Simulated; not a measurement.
# An interface of TaSi2 on Si

This session takes Si and sets out to strain TaSi2 to the base's plane, then build the interface, and read its line-up and energy.

Program: an electronic-structure code. Level of theory: DFT PBE, scalar-relativistic, plane waves, PAW. These are calculated values, not measurements.

2 further runs of the same task are left out: 1 that didn't finish, 1 set aside as unsound or not needed. Runs told in other sessions of the task aren't counted.

## 1. Starting point

The structure is cubic, space group Fd-3m (No. 227). Conventional cell: a = 5.470 Å, b = 5.470 Å, c = 5.470 Å, α = 90.00°, β = 90.00°, γ = 90.00°. Around Si (site symmetry -43m) lie 4 Si at 2.37 Å.

Coordinates:

```cif
data_structure
_symmetry_space_group_name_H-M 'P 1'
_symmetry_Int_Tables_number 1
_cell_length_a 3.8679
_cell_length_b 3.8679
_cell_length_c 3.8679
_cell_angle_alpha 60.000
_cell_angle_beta 60.000
_cell_angle_gamma 60.000
_cell_volume 40.92
loop_
_atom_site_label
_atom_site_type_symbol
_atom_site_fract_x
_atom_site_fract_y
_atom_site_fract_z
_atom_site_occupancy
Si1 Si 0.75000 0.75000 0.75000 1
Si2 Si 0.50000 0.50000 0.50000 1
```

It goes back to an entry of the Materials Project.

This cell was relaxed beforehand with the same method: volume 20.46 Å³/atom, gap on the mesh 0.65 eV.

## 2. Band edges and mean potential of the bulk

input.yaml reads:

```yaml
crystal:
  lattice:
    - [0.0, 2.7350468774, 2.7350468774]
    - [2.7350468774, 0.0, 2.7350468774]
    - [2.7350468774, 2.7350468774, 0.0]
  atoms:
    - { symbol: Si, position: [0.75, 0.75, 0.75] }
    - { symbol: Si, position: [0.5, 0.5, 0.5] }
basis:
  ecutwfc: 420
kpoints:
  mp_grid: { grid: [8, 8, 8] }
  band_path: { path: [VBM, CBM], npoints: 2 }
hamiltonian:
  xc: pbe
scf:
  occupations: { method: gaussian, width: 0.02 }
output:
  forces: true
  stress: true
  eigenvalues: true
```

Command:

```sh
dft run input.yaml --threads 8 --pin off --max-ram 28672MiB --backend cpu --events-out ev --progress --plain --runs-dir out
```

The log of the run, shortened:

```text
[...]
SCF converged after 6 iterations
Free energy (F): -1271.616497 eV
[...]
E sigma→0 (E₀):  -1271.616497 eV
Fermi energy:    6.329239 eV
[...]
--- Forces (eV/Å), atoms counted from 1 ---
  atom   1  Si    -0.00000000     0.00000000     0.00000000
  atom   2  Si    -0.00000000     0.00000000     0.00000000
[...]
--- Stress (GPa, compression-positive) ---
        0.011548      -0.000000      -0.000000
       -0.000000       0.011548      -0.000000
        0.000000       0.000000       0.011548
  P = ⅓ Tr σ = 0.0115 GPa (0.115 kbar)
--- Band table (eV; the first three rows and the last of 29) ---
  k-point 0: bands = ["-5.8086", "6.0052", "6.0052", "6.0052", "8.5564", "8.5564", "8.5564", "9.1216"]
[...]
```

Run time: 0.64 s. Hardware: 8 threads of Intel Xeon 6975P-C (Granite Rapids), shared host; peak memory 0.36 GiB.

It gives the reference energy and the valence top over the mean potential, needed to line up the bands later. Its energy with the smearing taken to zero: -635.8082 eV/atom.

[end of part 1 of 4]
